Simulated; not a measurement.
# HfO2: Mo on a Hf site, part 3 of 4

Aim: put Mo on a Hf site into a supercell of HfO2, relax it, and see where its spin, its levels and any extra charge sit.

DFT PBE, scalar-relativistic, plane waves, PAW.

### Step 5. Energy-resolved densities of the defect cell

File input.yaml:

```yaml
crystal:
  lattice:
    - [4.259337, -5.1857, 5.213867]
    - [-4.259337, -5.1857, -5.213867]
    - [5.976663, 5.1857, -5.213867]
  atoms:
    - { symbol: Mo, position: [0.1181681156, 0.8779049574, 0.0392256863], spin: 1.03 }
    - { symbol: Hf, position: [0.1171015558, 0.3743401747, 0.5339264948] }
    - { symbol: Hf, position: [0.6170596039, 0.375321182, 0.0340264871] }
    - { symbol: Hf, position: [0.6169307141, 0.8748749316, 0.5341049842] }
    - { symbol: Hf, position: [0.5934896398, 0.5843433017, 0.7173873159] }
    - { symbol: Hf, position: [0.5871273971, 0.0811076112, 0.21363811] }
    - { symbol: Hf, position: [0.0915218157, 0.0826780683, 0.7179000284], spin: 0.01 }
    - { symbol: Hf, position: [0.0899983754, 0.5842052222, 0.2157124402] }
    - { symbol: Hf, position: [0.3827716046, 0.1255722567, 0.4654637844] }
    - { symbol: Hf, position: [0.3817174809, 0.6263682828, 0.9651905231] }
    - { symbol: Hf, position: [0.8825085337, 0.6247256824, 0.4659818716] }
    - { symbol: Hf, position: [0.8825531977, 0.1237495968, 0.9651269829] }
    - { symbol: Hf, position: [0.9104807163, 0.4204500737, 0.7857735499] }
    - { symbol: Hf, position: [0.9092224012, 0.9168145749, 0.2849430995] }
    - { symbol: Hf, position: [0.4085248333, 0.9162354152, 0.783815637] }
    - { symbol: Hf, position: [0.4085498682, 0.4166567452, 0.2834909038] }
    - { symbol: O, position: [0.3410778855, 0.8800681497, 0.9811885538], spin: 0.02 }
    - { symbol: O, position: [0.3448937976, 0.3802154111, 0.4830473359] }
    - { symbol: O, position: [0.8446652963, 0.3815488838, 0.9838433594] }
    - { symbol: O, position: [0.844451565, 0.881858773, 0.4837969462] }
    - { symbol: O, position: [0.1492825038, 0.8631479712, 0.2685808673], spin: 0.02 }
    - { symbol: O, position: [0.1472263555, 0.362364006, 0.768558726] }
    - { symbol: O, position: [0.6456721991, 0.3600030599, 0.2657333936] }
    - { symbol: O, position: [0.6475653357, 0.8610209204, 0.7664914989] }
    - { symbol: O, position: [0.1556116579, 0.1197290951, 0.5181512417] }
    - { symbol: O, position: [0.1562509073, 0.6275512984, 0.0199179453] }
    - { symbol: O, position: [0.6551791589, 0.6190101477, 0.5157879906] }
    - { symbol: O, position: [0.6561048195, 0.1183758379, 0.0162063999] }
    - { symbol: O, position: [0.3494635266, 0.1363401418, 0.2304017146], spin: 0.01 }
    - { symbol: O, position: [0.3525563495, 0.6387573492, 0.7326871916] }
    - { symbol: O, position: [0.852316122, 0.6393106408, 0.2338224589] }
    - { symbol: O, position: [0.8555227527, 0.1387019185, 0.7369371745] }
    - { symbol: O, position: [0.8698630112, 0.6630245845, 0.8656908271], spin: 0.04 }
    - { symbol: O, position: [0.8677343383, 0.1605123938, 0.3602337816] }
    - { symbol: O, position: [0.3679770293, 0.1615487831, 0.8653694938] }
    - { symbol: O, position: [0.3670226658, 0.6613428456, 0.3646792656] }
    - { symbol: O, position: [0.5458782077, 0.5029471483, 0.8852651036] }
    - { symbol: O, position: [0.5493346475, 0.0055919976, 0.3874694766] }
    - { symbol: O, position: [0.0505294229, -0.0010423061, 0.888974379], spin: 0.03 }
    - { symbol: O, position: [0.0465366586, 0.5026434205, 0.3849606467] }
    - { symbol: O, position: [0.6340763048, 0.3398756123, 0.6365207069] }
    - { symbol: O, position: [0.6320091997, 0.8389358893, 0.1341244805] }
    - { symbol: O, position: [0.1322758369, 0.8390742964, 0.6338634661] }
    - { symbol: O, position: [0.1316867293, 0.338512434, 0.134215138] }
    - { symbol: O, position: [0.9526141328, 0.4955186637, 0.6130274354] }
    - { symbol: O, position: [0.9549317664, 0.9900645826, 0.1108157082], spin: 0.01 }
    - { symbol: O, position: [0.4540293925, 0.9981980506, 0.6151741376] }
    - { symbol: O, position: [0.4528160741, 0.4984215246, 0.1146664845] }
magnetization:
  spin_polarized: true
basis:
  ecutwfc: 420
  fft_grid_basis: typed
kpoints:
  mp_grid: { grid: [2, 2, 2] }
hamiltonian:
  xc: pbe
  pseudopotentials: { kind: paw }
scf:
  occupations: { method: gaussian, width: 0.05 }
  n_extra_bands: 18
output:
  forces: true
  stress: false
  eigenvalues: true
  bader: false
  write_density: false
  volumetric_format: npy
  populations: true
  band_densities:
    - { e_range: [-1.26, -0.65] }
    - { e_range: [0.65, 1.26] }
    - { e_range: [-0.9, -0.63] }
    - { e_range: [0.63, 0.91] }
  dos:
    e_range: [-30, 8]
    de: 0.02
    method: { smearing: { sigma: 0.03, scheme: gaussian } }
    projected: { site_lists: { Hf: [Hf], Mo: [Mo], O: [O] } }
checkpoint:
  read: start.run
  write: ck
  compress: false
  write_wavefunctions: false
  write_every: 100000
```

The run is started by

```
dft run input.yaml --threads 4 --pin off --max-ram 10240MiB --backend cpu --events-out ev --progress --plain --runs-dir out
```

The program printed, cut to the lines that bear on the results:

```text
Warning: the band count 316 (scf.n_extra_bands) hosts the net moment |M| = 1.1700 μB (N_el = 596) but caps the reachable moment at 2·n_bands − N_el = 36.0000 μB, below the 359 bands that the automatic rule leaves for it — a moment growing past the seed, or the majority channel's smearing [...]
Warning: checkpoint.read: spin seed differs: saved f0b30a219119…, current aceaec1b0bba…; the loaded state replaces the seed-built initial guess (but the starting_ns of a DFT+U solve that opens without the state's occupation matrices), so the run may converge into the producing seed's [...]
Warning: RAYON_NUM_THREADS=4 ignored (pool sized by the plan → 4); use --threads N
[...]
    38      O      6.6367     0.0347
    39      O      6.6437    -0.0001
    40      O      6.6429     0.0013
    41      O      6.6425     0.0025
    42      O      6.6387    -0.0003
    43      O      6.6466     0.0018
    44      O      6.6385     0.0018
    45      O      6.6327     0.0154
    46      O      6.6447     0.0016
    47      O      6.6461    -0.0000
  spilling = 0.002565 (of n_electrons = 596.000000)
--- Band densities, each state counted as filled ---
  window                                       electrons  max residual (eV)  cut levels
  e_range: [-1.26, -0.65]            2.000000 + 0.000000             2.0e-6           0
  e_range: [0.65, 1.26]              1.000000 + 2.000000             2.4e-6           0
  e_range: [-0.9, -0.63]             2.000000 + 0.000000             2.0e-6           0
  e_range: [0.63, 0.91]              1.000000 + 2.000000             2.4e-6           0
```

It took 2.9 min on 4 threads of AMD EPYC 9R14 (Zen 4), shared host; peak memory 5.3 GiB.

A state near the Fermi level.

The state is localised: about 90 % lies on the atoms within 3.2 Å of the site, which are 15 % of all atoms; mostly on the Mo atom at the site (60 %), one O atom 2.0 Å from the site (under 10 %) and one O atom 2.0 Å from the site (under 10 %). Its character is Mo 4d (70 %) and O 2p (25 %). The window holds 2 spin-orbitals, filled, all of one spin. The perfect supercell's gap is 4.2 eV at this level.

A state near the Fermi level.

The state is localised: about 85 % lies on the atoms within 3.2 Å of the site, which are 15 % of all atoms; mostly on the Mo atom at the site (55 %) and one O atom 2.2 Å from the site (under 10 %). Its character is Mo 4d (70 %), O 2p (15 %) and Hf 5d (10 %). The window holds 3 spin-orbitals, empty. The perfect supercell's gap is 4.2 eV at this level.

(Continued in part 4 of 4.)
